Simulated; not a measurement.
# CaBr2: symmetry broken, then relaxed, part 2 of 3

Aim: for CaBr2, disturb the structure and relax it again and break the symmetry and see whether a relaxation comes back.

DFT PBE, scalar-relativistic, plane waves, PAW.

## Step 6: Relaxation of the disturbed structure

input.yaml reads:

```yaml
crystal:
  lattice:
    - [7.0650695573, -0.0055653582, 0.3243251937]
    - [-0.0055653582, 6.4307122961, -0.1880797897]
    - [0.2080172244, -0.1206315038, 4.5479191174]
  atoms:
    - { symbol: Ca, position: [0.0021800445, -0.0004176696, 0.0032019424] }
    - { symbol: Ca, position: [0.4983398413, 0.4976272436, 0.4989348097] }
    - { symbol: Br, position: [0.8012817129, 0.1981940544, 0.5034215981] }
    - { symbol: Br, position: [0.6955893653, 0.6969548449, -0.0004852039] }
    - { symbol: Br, position: [0.3042585261, 0.3033159147, -0.0049175871] }
    - { symbol: Br, position: [0.1983505099, 0.804325612, 0.4998444409] }
basis:
  ecutwfc: 420
kpoints:
  mp_grid: { grid: [4, 4, 6] }
hamiltonian:
  xc: pbe
scf:
  occupations: { method: gaussian, width: 0.05 }
output:
  forces: true
  stress: true
  eigenvalues: true
  write_density: true
  write_potential: true
  elf: true
  volumetric_format: npy
relax:
  adjacent_minimum: "off"
  f_tol: 0.01
  max_steps: 80
  cell: { stress_tol: 0.1 }
```

Launch:

```
dft run input.yaml --threads 1 --pin off --max-ram 2560MiB --backend cpu --events-out ev --progress --plain --runs-dir out
```

Log:

```text
Warning: RAYON_NUM_THREADS=1 ignored (pool sized by the plan → 1); use --threads N
Engine: dft, aarch64-unknown-linux-gnu
Pseudopotentials: kind: paw
Pseudopotential: Ca, paw, valence charge 10, recommended cutoff 420 eV (normal), Ca.paw
Pseudopotential: Br, paw, valence charge 7, recommended cutoff 420 eV (normal), Br.paw
Functional definition: PBE
  parameter kappa = 0.804
  parameter beta = 0.06672455060314922
  exchange = pbe_x(kappa = kappa, mu = beta*pi^2/3)
  correlation = pbe_c(beta = beta)
Crystal: 6 atoms, lattice volume = 206.034 Å³
Basis set: ecut = 420 eV, 4033 PW (Γ), exchange–correlation on 96×90×64 points (8 copies of the dense FFT grid, shifted against one another)
Bands: 30, of which v1, the nominal top of the filled ones, is band 24 counted from 1 (23 counted from 0)
Symmetry: 1 space group operations
Space group: P1 (ITA 1), of the structure as read, at distance tolerance 5.9e-5 Å
k-points: 52 of 96 (time reversal used)
Non-local potential: Ca, projectors of the file, l = 0: 3, l = 1: 2, l = 2: 2
Non-local potential: Br, projectors of the file, l = 0: 2, l = 1: 2, l = 2: 2
PAW form: soft (Blöchl's): semilocal exchange-correlation on the pseudo side does not see the compensation charge
PAW one-centre angular grid: Ca, 110 points (default); XC on 64 Gauss nodes
PAW one-centre angular grid: Br, 110 points (default); XC on 64 Gauss nodes
Initial density: superposition of atomic densities (neutral atoms: chi_scale 0, normalization atom), corrected by the library's trained network
Initial wavefunctions: pseudopotential atomic-orbital guess
Functional: x = pbe(κ = 0.804, μ = 0.2195149727645171), c = pbe(β = 0.06672455060314922)
SCF iter   1: F=—  HF=-14778.575454 eV  |F-HF|=—  |Δ(HF+E_count)|=         —  Δρ=5.81e-4  dr2=6.63e-4  ethr=1.77e-3  ⟨swp⟩=10.8  Hψ=9576  notcnv=0
preconditioner: auto → Resta (q_TF=auto, 2.140 Å⁻¹)  ε∞=3.4  [insulator: Δε(μ)=4.256 eV  Ē_g=9.513 eV  σ=0.050 eV  W_gap=1.00  n_scr=34 (ndim 8)  ℏωp=14.6 eV  f_vac=0.075  D(μ)=0.00/eV (n_scr^D=0)  ε∞_Penn≈3.4]
SCF iter   2: F=—  HF=-14778.577941 eV  |F-HF|=—  |Δ(HF+E_count)|=   2.49e-3  Δρ=3.67e-4  dr2=3.83e-4  ethr=1.38e-6  ⟨swp⟩=3.2  Hψ=3976  notcnv=0  defer=17
SCF iter   3: F=—  HF=-14778.578084 eV  |F-HF|=—  |Δ(HF+E_count)|=   1.44e-4  Δρ=1.68e-4  dr2=6.67e-5  ethr=7.98e-7  ⟨swp⟩=2.0  Hψ=2085  notcnv=0  defer=17
SCF iter   4: F=—  HF=-14778.578233 eV  |F-HF|=—  |Δ(HF+E_count)|=   1.49e-4  Δρ=4.35e-5  dr2=5.93e-6  ethr=1.39e-7  ⟨swp⟩=2.0  Hψ=2299  notcnv=0  defer=17
SCF iter   5: F=—  HF=-14778.578239 eV  |F-HF|=—  |Δ(HF+E_count)|=   6.29e-6  Δρ=2.23e-5  dr2=1.80e-6  ethr=1.24e-8  ⟨swp⟩=2.0  Hψ=2060  notcnv=0  defer=17
SCF iter   6: F=—  HF=-14778.578239 eV  |F-HF|=—  |Δ(HF+E_count)|=   1.02e-7  Δρ=9.38e-6  dr2=3.42e-7  ethr=3.74e-9  ⟨swp⟩=2.0  Hψ=1941  notcnv=0  defer=17
SCF iter   7: F=-14778.578239 eV  HF=-14778.578239 eV  |F-HF|=4.12e-8  |Δ(HF+E_count)|=   8.80e-8  Δρ=3.50e-6  dr2=5.41e-8  ethr=2.08e-10  ⟨swp⟩=14.6  Hψ=11851  notcnv=0
SCF 1 converged in 7 iterations: F = -14778.578239 eV  dr2 = 5.41e-8
relax step   1: F+E_penalty+E_count = -14778.57823897 eV  Δ(F+E_penalty+E_count) = +0.000e0 eV  max|allowed force component| = 2.745e-1 eV/Å  Δτ_max = 0.0000 Å  P = +0.237 GPa  Ω = 206.034 Å³  (7 SCF iters, dr2 threshold 1.00e-7 eV, accepted)
Crystal: 6 atoms, lattice volume = 207.550 Å³
Basis set: ecut = 420 eV, 4057 PW (Γ), exchange–correlation on 96×90×64 points (8 copies of the dense FFT grid, shifted against one another)
Initial density: handed on by an earlier stage of this run
Initial wavefunctions: those handed on with the density
iter 1 solved again at ethr=2.90e-5 eV; its pass at ethr=3.10e-3 eV (dr2=1.39e-2 eV) is discarded
SCF iter   1: F=—  HF=-14778.689800 eV  |F-HF|=—  |Δ(HF+E_count)|=         —  Δρ=2.24e-3  dr2=1.49e-2  ethr=2.90e-5  ⟨swp⟩=3.1  Hψ=11390  notcnv=0
preconditioner: auto → Resta (q_TF=auto, 2.138 Å⁻¹)  ε∞=3.3  [insulator: Δε(μ)=4.397 eV  Ē_g=9.541 eV  σ=0.050 eV  W_gap=1.00  n_scr=38 (ndim 8)  ℏωp=14.6 eV  f_vac=0.077  D(μ)=0.00/eV (n_scr^D=0)  ε∞_Penn≈3.3]
SCF iter   2: F=—  HF=-14778.686920 eV  |F-HF|=—  |Δ(HF+E_count)|=   2.88e-3  Δρ=1.16e-3  dr2=3.86e-3  ethr=2.90e-5  ⟨swp⟩=2.1  Hψ=2713  notcnv=0
SCF iter   3: F=—  HF=-14778.686651 eV  |F-HF|=—  |Δ(HF+E_count)|=   2.70e-4  Δρ=2.12e-4  dr2=1.32e-4  ethr=8.04e-6  ⟨swp⟩=2.1  Hψ=2252  notcnv=0
SCF iter   4: F=—  HF=-14778.686774 eV  |F-HF|=—  |Δ(HF+E_count)|=   1.23e-4  Δρ=5.58e-5  dr2=8.55e-6  ethr=2.75e-7  ⟨swp⟩=2.1  Hψ=2736  notcnv=0
SCF iter   5: F=-14778.686783 eV  HF=-14778.686782 eV  |F-HF|=6.68e-7  |Δ(HF+E_count)|=   8.41e-6  Δρ=1.29e-5  dr2=5.89e-7  ethr=1.25e-9  ⟨swp⟩=10.8  Hψ=13549  notcnv=0
SCF 2 converged in 5 iterations: F = -14778.686783 eV  dr2 = 5.89e-7
relax step   2: F+E_penalty+E_count = -14778.68678302 eV  Δ(F+E_penalty+E_count) = -1.085e-1 eV  max|allowed force component| = 1.206e-1 eV/Å  Δτ_max = 0.0402 Å  P = -0.106 GPa  Ω = 207.550 Å³  energy of the carried Pulay correction = -8.001e-5 eV  (5 SCF iters, dr2 threshold 6.00e-7 eV, accepted)
Crystal: 6 atoms, lattice volume = 207.020 Å³
Basis set: ecut = 420 eV, 4061 PW (Γ), exchange–correlation on 96×90×64 points (8 copies of the dense FFT grid, shifted against one another)
iter 1 solved again at ethr=4.76e-5 eV; its pass at ethr=3.10e-3 eV (dr2=2.28e-2 eV) is discarded
SCF iter   1: F=—  HF=-14778.740782 eV  |F-HF|=—  |Δ(HF+E_count)|=         —  Δρ=3.28e-3  dr2=2.40e-2  ethr=4.76e-5  ⟨swp⟩=1.8  Hψ=10874  notcnv=0
preconditioner: auto → Resta (q_TF=auto, 2.138 Å⁻¹)  ε∞=3.3  [insulator: Δε(μ)=4.482 eV  Ē_g=9.531 eV  σ=0.050 eV  W_gap=1.00  n_scr=38 (ndim 8)  ℏωp=14.6 eV  f_vac=0.067  D(μ)=0.00/eV (n_scr^D=0)  ε∞_Penn≈3.3]
SCF iter   2: F=—  HF=-14778.738236 eV  |F-HF|=—  |Δ(HF+E_count)|=   2.55e-3  Δρ=1.70e-3  dr2=6.00e-3  ethr=4.76e-5  ⟨swp⟩=2.1  Hψ=2227  notcnv=0
SCF iter   3: F=—  HF=-14778.739085 eV  |F-HF|=—  |Δ(HF+E_count)|=   8.49e-4  Δρ=2.91e-4  dr2=2.10e-4  ethr=1.25e-5  ⟨swp⟩=2.0  Hψ=2184  notcnv=0
SCF iter   4: F=—  HF=-14778.739338 eV  |F-HF|=—  |Δ(HF+E_count)|=   2.52e-4  Δρ=5.98e-5  dr2=8.84e-6  ethr=4.38e-7  ⟨swp⟩=2.0  Hψ=2688  notcnv=0
SCF iter   5: F=—  HF=-14778.739345 eV  |F-HF|=—  |Δ(HF+E_count)|=   6.97e-6  Δρ=1.72e-5  dr2=7.50e-7  ethr=1.84e-8  ⟨swp⟩=2.0  Hψ=2690  notcnv=0
SCF iter   6: F=-14778.739345 eV  HF=-14778.739345 eV  |F-HF|=3.55e-8  |Δ(HF+E_count)|=   6.35e-7  Δρ=3.49e-6  dr2=2.57e-8  ethr=1.25e-9  ⟨swp⟩=11.7  Hψ=12446  notcnv=0
SCF 3 converged in 6 iterations: F = -14778.739345 eV  dr2 = 2.57e-8
relax step   3: F+E_penalty+E_count = -14778.73934534 eV  Δ(F+E_penalty+E_count) = -5.256e-2 eV  max|allowed force component| = 9.643e-3 eV/Å  Δτ_max = 0.1544 Å  P = -0.099 GPa  Ω = 207.020 Å³  energy of the carried Pulay correction = -5.215e-5 eV  (6 SCF iters, dr2 threshold 6.00e-7 eV, accepted)
[... 10 lines left out ...]
relax step   4: F+E_penalty+E_count = -14778.74096581 eV  Δ(F+E_penalty+E_count) = -1.620e-3 eV  max|allowed force component| = 5.710e-3 eV/Å  Δτ_max = 0.0264 Å  P = -0.002 GPa  Ω = 206.017 Å³  energy of the carried Pulay correction = +8.868e-7 eV  (5 SCF iters, dr2 threshold 1.24e-7 eV, accepted)
[... 12 lines left out ...]
relax step   5: F+E_penalty+E_count = -14778.74135490 eV  Δ(F+E_penalty+E_count) = -3.891e-4 eV  max|allowed force component| = 6.316e-3 eV/Å  Δτ_max = 0.0353 Å  P = -0.029 GPa  Ω = 205.736 Å³  energy of the carried Pulay correction = +1.577e-5 eV  (7 SCF iters, accepted)
[... 12 lines left out ...]
relax step   6: F+E_penalty+E_count = -14778.74150681 eV  Δ(F+E_penalty+E_count) = -1.519e-4 eV  max|allowed force component| = 1.330e-2 eV/Å  Δτ_max = 0.0366 Å  P = -0.007 GPa  Ω = 205.091 Å³  energy of the carried Pulay correction = +5.005e-5 eV  (7 SCF iters, accepted)
[... 11 lines left out ...]
relax step   7: F+E_penalty+E_count = -14778.74150432 eV  Δ(F+E_penalty+E_count) = +2.483e-6 eV  max|allowed force component| = 1.528e-2 eV/Å  Δτ_max = 0.0351 Å  P = +0.027 GPa  Ω = 204.526 Å³  energy of the carried Pulay correction = +8.017e-5 eV  (6 SCF iters, dr2 threshold 1.10e-8 eV, rejected (line search))
[... 12 lines left out ...]
relax step   8: F+E_penalty+E_count = -14778.74174548 eV  Δ(F+E_penalty+E_count) = -2.387e-4 eV  max|allowed force component| = 7.052e-4 eV/Å  Δτ_max = 0.0078 Å  P = -0.001 GPa  Ω = 204.982 Å³  energy of the carried Pulay correction = +5.584e-5 eV  (7 SCF iters, accepted)
Basis set: ecut = 420 eV, 4037 PW (Γ), exchange–correlation on 96×90×60 points (8 copies of the dense FFT grid, shifted against one another)
Initial wavefunctions: pseudopotential atomic-orbital guess (no wavefunctions were taken with the density)
iter 1 solved again at ethr=6.64e-7 eV; its pass at ethr=3.10e-3 eV (dr2=3.19e-4 eV) is discarded
SCF iter   1: F=—  HF=-14778.741639 eV  |F-HF|=—  |Δ(HF+E_count)|=         —  Δρ=4.56e-5  dr2=4.43e-7  ethr=6.64e-7  ⟨swp⟩=3.7  Hψ=14331  notcnv=0
eigensolver tolerance schedule: the retry pair's looser diagonalisation over-reported the residual by 718.08 of it (diagonalisation noise at 0.18 of the residual, at the tolerance the schedule requests for it); recorded, not acted on — ethr = c·dr2/N_el stays at c = 1.0e-1
preconditioner: auto → Resta (q_TF=auto, 2.142 Å⁻¹)  ε∞=3.4  [insulator: Δε(μ)=4.551 eV  Ē_g=9.560 eV  σ=0.050 eV  W_gap=1.00  n_scr=38 (ndim 8)  ℏωp=14.7 eV  f_vac=0.055  D(μ)=0.00/eV (n_scr^D=0)  ε∞_Penn≈3.4]
SCF iter   2: F=—  HF=-14778.741588 eV  |F-HF|=—  |Δ(HF+E_count)|=   5.06e-5  Δρ=2.37e-5  dr2=1.17e-7  ethr=9.23e-10  ⟨swp⟩=2.2  Hψ=2839  notcnv=0
SCF iter   3: F=—  HF=-14778.741590 eV  |F-HF|=—  |Δ(HF+E_count)|=   1.88e-6  Δρ=1.13e-6  dr2=1.58e-9  ethr=2.44e-10  ⟨swp⟩=2.0  Hψ=2392  notcnv=0
SCF iter   4: F=-14778.741590 eV  HF=-14778.741590 eV  |F-HF|=7.46e-11  |Δ(HF+E_count)|=  7.17e-10  Δρ=3.89e-7  dr2=1.59e-10  ethr=1.00e-12  ⟨swp⟩=8.6  Hψ=9094  notcnv=0
SCF 9 converged in 4 iterations: F = -14778.741590 eV  dr2 = 1.59e-10
relax step   9: F+E_penalty+E_count = -14778.74159021 eV  Δ(F+E_penalty+E_count) = +1.553e-4 eV  max|allowed force component| = 6.734e-4 eV/Å  Δτ_max = 0.0000 Å  P = -0.002 GPa  Ω = 204.982 Å³  stress off target by 9.37e-3 GPa  SCF on the basis re-selected at this cell (its energy is not comparable with the rows above)  (4 SCF iters)
basis re-selected at this cell: Δ(F+E_penalty+E_count) = +1.553e-4 eV, ΔP = -0.001 GPa vs the last step (what re-selecting the basis moved, of the pressure what is left beyond the Pulay correction that the steps carried, after the strain that the cell walked since its last selection, with what the two solves' SCF thresholds leave and, on support functions, any second-order correction that the steps lacked; it is no measure of the basis error at this ecutwfc). The dense FFT grid was sized anew with the basis: this SCF ran on 48×45×30 points, the steps before it on 48×45×32, so part of this shift can come from that change (see relax.cell in the input reference). This SCF's stress stands 9.37e-3 GPa from its target on what of the cell is left free (relax.cell.stress_tol is 1.00e-1 GPa) and its largest allowed force component is 6.73e-4 eV/Å (relax.f_tol is 1.00e-2 eV/Å): within both
SCF converged after 4 iterations
Free energy (F): -14778.741590 eV
Harris-Foulkes:  -14778.741590 eV  (|F-HF|=7.46e-11)
Internal energy: -14778.741590 eV  (E = F + TS)
E sigma→0 (E₀):  -14778.741590 eV
Fermi energy:    4.103326 eV
--- Per-component energies (eV) ---
  E_band       = -444.725976
  E_kinetic    = 1089.527629
  E_local      = -2817.021931  (includes V_loc(G=0)·N_el)
  E_nonlocal   = 407.817648
  E_hartree    = 904.437833
  E_xc         = -1334.417724
  E_vxc        = -758.891953  (∫ρ·V_xc dr)
  E_paw        = -10702.827108  (= ΣΔE_a)
  E_vpaw       = -175.033386  (= ΣTr[D̂ρ^β])
  E_aug_tail   = -0.000012  (compensation charges beyond the density's cutoff)
  E_ewald      = -2326.257925
  E_smearing   = -0.000000  (= −TS)
  E_closure    = 0.000000  (closes the sum)
  Σ components = -14778.741590   (vs F -14778.741590, Δ=0.00e0)
--- Forces (eV/Å), atoms counted from 1 ---
  atom   1  Ca     0.00012820    -0.00026827    -0.00015238
  atom   2  Ca     0.00004655    -0.00009738     0.00021895
  atom   3  Br    -0.00006073     0.00012353    -0.00017160
  atom   4  Br    -0.00054299     0.00042341     0.00020643
  atom   5  Br    -0.00024444     0.00001323     0.00012553
  atom   6  Br     0.00067341    -0.00019422    -0.00022696
  max |Σ_I F_I| component: 3.07e-7 eV/Å
--- Stress (GPa, compression-positive) ---
        0.005453      -0.001448       0.000877
       -0.001448      -0.009194      -0.000620
        0.000877      -0.000620      -0.001765
  P = ⅓ Tr σ = -0.0018 GPa (-0.018 kbar)
--- Band table (eV; the first three rows and the last of 52) ---
  k-point 0: bands = ["-37.4834", "-37.4830", "-18.5092", "-18.5070", "-18.4882", "-18.4862", "-18.4735", "-18.4709", "-11.3221", "-10.9954", "-10.9415", "-10.9309", "-0.9587", "0.1111", "0.1318", "0.2993", "0.6360", "0.6857", "0.7121", "0.7436", "1.4276", "1.7031", "1.7102", "1.8280", "6.3786", "6.4248", "6.8070", "7.2127", "7.2767", "7.3420"]
  k-point 1: bands = ["-37.4831", "-37.4827", "-18.5056", "-18.5030", "-18.4877", "-18.4854", "-18.4852", "-18.4830", "-11.2687", "-10.9832", "-10.9471", "-10.9379", "-0.8315", "0.1328", "0.2449", "0.2551", "0.4577", "0.5155", "0.7458", "0.8099", "1.0201", "1.5857", "1.6056", "1.7410", "6.6986", "6.8870", "7.1154", "7.1337", "7.2316", "7.2641"]
  k-point 2: bands = ["-37.4824", "-37.4822", "-18.5084", "-18.5073", "-18.4982", "-18.4957", "-18.4861", "-18.4837", "-11.1437", "-10.9759", "-10.9579", "-10.9525", "-0.5166", "0.0896", "0.1198", "0.2391", "0.3319", "0.4201", "0.5820", "0.7689", "0.7748", "1.3671", "1.3730", "1.4618", "7.1097", "7.1979", "7.2516", "7.3473", "7.4657", "7.7266"]
  k-point 51: bands = ["-37.4820", "-37.4820", "-18.5196", "-18.5195", "-18.4938", "-18.4938", "-18.4837", "-18.4837", "-11.0027", "-11.0024", "-10.9843", "-10.9840", "-0.5948", "-0.5947", "-0.0937", "-0.0936", "0.5916", "0.5916", "0.7331", "0.7332", "1.4360", "1.4362", "1.4944", "1.4945", "7.1534", "7.1535", "7.1714", "7.1715", "7.7826", "7.7829"]
--- Relaxed structure (8 steps of the walk, 7 accepted, 1 SCFs on fresh bases) ---
  F+E_penalty+E_count = -14778.74159021 eV   max|allowed force component| = 6.734e-4 eV/Å   (the final SCF, on the basis selected at the relaxed cell)
  cell:  # Å, volume = 204.9824 Å³
    - [6.963559144024628, 0.000293378529007406, -0.0032495250703653]
    - [0.00022143673151055546, 6.71396463951685, -0.0014052125338843147]
    - [0.0016666638531099842, 0.0012997636508788324, 4.384360026365581]
  atoms:
    - { symbol: Ca, position: [-1.5194094011979493e-5, 4.8584535706432496e-5, 6.915692947087814e-5] }
    - { symbol: Ca, position: [0.49997324907379975, 0.5000313283397423, 0.49992788441704167] }
    - { symbol: Br, position: [0.8293839255947587, 0.22482523031750923, 0.5000206337113722] }
    - { symbol: Br, position: [0.6706832117465109, 0.7247336350406531, -6.8773924083665e-5] }
    - { symbol: Br, position: [0.32943312464251423, 0.27516979000008235, -4.737101498745842e-5] }
    - { symbol: Br, position: [0.17054168303642792, 0.7751914317663066, 0.5000984699811861] }
```

Run time: 4.9 min. Hardware: 1 thread of Arm Neoverse V1, shared host; peak memory 0.52 GiB.

Step by step:

| step | energy from step 1 (eV/cell) | largest force component (eV/Å) | pressure (GPa) | volume (Å³) |
| --- | --- | --- | --- | --- |
| 1 | 0.0000 | 0.2745 | 0.24 | 206.03 |
| 2 | -0.1085 | 0.1206 | -0.11 | 207.55 |
| 3 | -0.1611 | 0.0096 | -0.10 | 207.02 |
| 4 | -0.1627 | 0.0057 | 0.00 | 206.02 |
| 5 | -0.1631 | 0.0063 | -0.03 | 205.74 |
| 6 | -0.1633 | 0.0133 | -0.01 | 205.09 |
| 7 | -0.1633 | 0.0153 | 0.03 | 204.53 |
| 8 | -0.1635 | 0.0007 | 0.00 | 204.98 |
| 9 | -0.1634 | 0.0007 | 0.00 | 204.98 |

Step 1 is the start. Step 9 repeats the geometry before it on a plane-wave basis chosen anew for that cell, so its energy need not be comparable with the rows above. Step 7 was tried and not accepted.

|  | before | after | change |
| --- | --- | --- | --- |
| a (Å) | 7.073 | 6.964 | -1.5 % |
| b (Å) | 6.433 | 6.714 | +4.4 % |
| c (Å) | 4.554 | 4.384 | -3.7 % |
| α (°) | 93.19 | 90.00 | -3.4 % |
| β (°) | 84.75 | 90.00 | +6.2 % |
| γ (°) | 90.17 | 90.00 | -0.2 % |
| volume (Å³/atom) | 34.34 | 34.16 | -0.5 % |
| shortest distance (Å) | 2.805 | 2.914 | +3.9 % |
| space group (0.01 Å) | P1 | Pnnm | changed |

Density in a lattice plane of the grid's cell (edges 6.96 and 6.71 Å, at 0.000 of the third edge), which holds Ca and Br.

Values in e/Å³, 12 rows by 12 columns:
```
3.16 1.06 0.07 0.02 0.01 0.01 0.04 0.14 0.23 0.18 0.14 1.09
0.19 0.09 0.03 0.02 0.01 0.03 0.16 0.69 1.07 0.80 0.25 0.12
0.02 0.02 0.02 0.02 0.01 0.04 0.32 1.12 0.31 1.12 0.40 0.07
0.01 0.01 0.01 0.01 0.01 0.04 0.27 1.04 0.78 1.12 0.32 0.05
0.01 0.01 0.01 0.02 0.02 0.04 0.12 0.42 0.70 0.44 0.12 0.02
0.00 0.01 0.03 0.08 0.11 0.09 0.06 0.09 0.11 0.08 0.03 0.01
0.01 0.02 0.12 0.44 0.70 0.42 0.12 0.04 0.02 0.02 0.01 0.01
0.01 0.05 0.32 1.12 0.78 1.05 0.27 0.04 0.01 0.01 0.01 0.01
0.02 0.07 0.40 1.13 0.31 1.12 0.32 0.04 0.01 0.02 0.02 0.02
0.19 0.12 0.25 0.80 1.08 0.69 0.16 0.03 0.01 0.02 0.03 0.09
3.17 1.09 0.14 0.18 0.23 0.14 0.04 0.01 0.01 0.02 0.07 1.06
6.91 2.94 0.15 0.04 0.03 0.02 0.02 0.02 0.03 0.04 0.15 2.94
```
Columns run along the first of these edges and rows up along the second, over one cell in 12 and 12 even steps from the bottom left corner. Atoms in the plane (fractional): Ca at (1.00, 0.00), Br at (0.67, 0.72), Br at (0.33, 0.28).

ELF in the same plane.

Values, 12 rows by 12 columns:
```
0.85 0.77 0.05 0.01 0.01 0.02 0.29 0.71 0.78 0.67 0.08 0.76
0.23 0.07 0.02 0.02 0.01 0.12 0.73 0.89 0.83 0.88 0.62 0.07
0.01 0.01 0.02 0.01 0.01 0.24 0.80 0.70 0.01 0.59 0.85 0.26
0.01 0.01 0.01 0.01 0.01 0.19 0.74 0.77 0.18 0.77 0.82 0.35
0.00 0.00 0.01 0.03 0.05 0.05 0.41 0.79 0.86 0.85 0.68 0.18
0.00 0.01 0.18 0.51 0.59 0.28 0.07 0.28 0.59 0.51 0.19 0.01
0.00 0.18 0.68 0.85 0.86 0.79 0.41 0.05 0.05 0.03 0.01 0.00
0.01 0.35 0.82 0.78 0.18 0.77 0.74 0.19 0.01 0.01 0.01 0.01
0.01 0.26 0.85 0.59 0.01 0.70 0.80 0.24 0.01 0.01 0.02 0.01
0.23 0.07 0.62 0.88 0.83 0.89 0.73 0.13 0.01 0.02 0.02 0.07
0.85 0.76 0.08 0.67 0.78 0.71 0.29 0.02 0.01 0.01 0.05 0.77
0.74 0.85 0.14 0.07 0.18 0.07 0.01 0.07 0.18 0.07 0.14 0.85
```
Columns run along the first of these edges and rows up along the second, over one cell in 12 and 12 even steps from the bottom left corner. Atoms in the plane (fractional): Ca at (1.00, 0.00), Br at (0.67, 0.72), Br at (0.33, 0.28).

Both are smooth fields of the valence electrons: close to the nuclei they are not physical.

The highest ELF values outside the cores: 0.90 in the shell around Br, 0.9 Å from Br.

## Step 7: The disturbance

Atom 3 moved 0.45 Å. Displacements in the unstrained cell, with the mean shift removed:

| atom | ux (Å) | uy (Å) | uz (Å) |
| --- | --- | --- | --- |
| Ca1 | 0.028 | 0.068 | -0.014 |
| Ca2 | 0.028 | 0.068 | -0.014 |
| Br3 | -0.141 | -0.340 | 0.070 |
| Br4 | 0.028 | 0.068 | -0.014 |
| Br5 | 0.028 | 0.068 | -0.014 |
| Br6 | 0.028 | 0.068 | -0.014 |

## Step 8: Single point of the disturbed structure

input.yaml reads:

```yaml
crystal:
  lattice:
    - [6.862187884, 0.0, 0.0]
    - [0.0, 6.862187884, 0.0]
    - [0.0, 0.0, 4.4013024729]
  atoms:
    - { symbol: Ca, position: [0.0041053211, 0.0099208577, -0.0031861129] }
    - { symbol: Ca, position: [0.5041053211, 0.5099208577, 0.4968138871] }
    - { symbol: Br, position: [0.7824209169, 0.1474481888, 0.5159305645] }
    - { symbol: Br, position: [0.7011577985, 0.7069733351, -0.0031861129] }
    - { symbol: Br, position: [0.3070528437, 0.3128683803, -0.0031861129] }
    - { symbol: Br, position: [0.2011577985, 0.8128683803, 0.4968138871] }
basis:
  ecutwfc: 420
kpoints:
  mp_grid: { grid: [4, 4, 6] }
hamiltonian:
  xc: pbe
scf:
  occupations: { method: gaussian, width: 0.05 }
output:
  forces: true
  stress: true
  eigenvalues: true
```

Launch:

```
dft run input.yaml --threads 1 --pin off --max-ram 2560MiB --backend cpu --events-out ev --progress --plain --runs-dir out
```

Log, shortened:

```text
Warning: RAYON_NUM_THREADS=1 ignored (pool sized by the plan → 1); use --threads N
[...]
[... 4 set-up lines as earlier in the session ...]
[...]
Crystal: 6 atoms, lattice volume = 207.256 Å³
[...]
  atom   3  Br    -0.30564339     0.62494342    -0.28970573
  atom   4  Br    -0.05603489    -0.30593020     0.03200042
  atom   5  Br    -0.05403672     0.01588638     0.01682918
  atom   6  Br     0.12916832    -0.11742684     0.01039927
[...]
--- Stress (GPa, compression-positive) ---
        0.198695       0.022562       0.241249
        0.022562       0.151118      -0.191505
        0.241249      -0.191505       0.409159
  P = ⅓ Tr σ = 0.2530 GPa (2.530 kbar)
--- Band table (eV; the first three rows and the last of 52) ---
[...]
```

Run time: 33 s. Hardware: 1 thread of Arm Neoverse V1, shared host; peak memory 0.49 GiB.

[end of part 2 of 3]
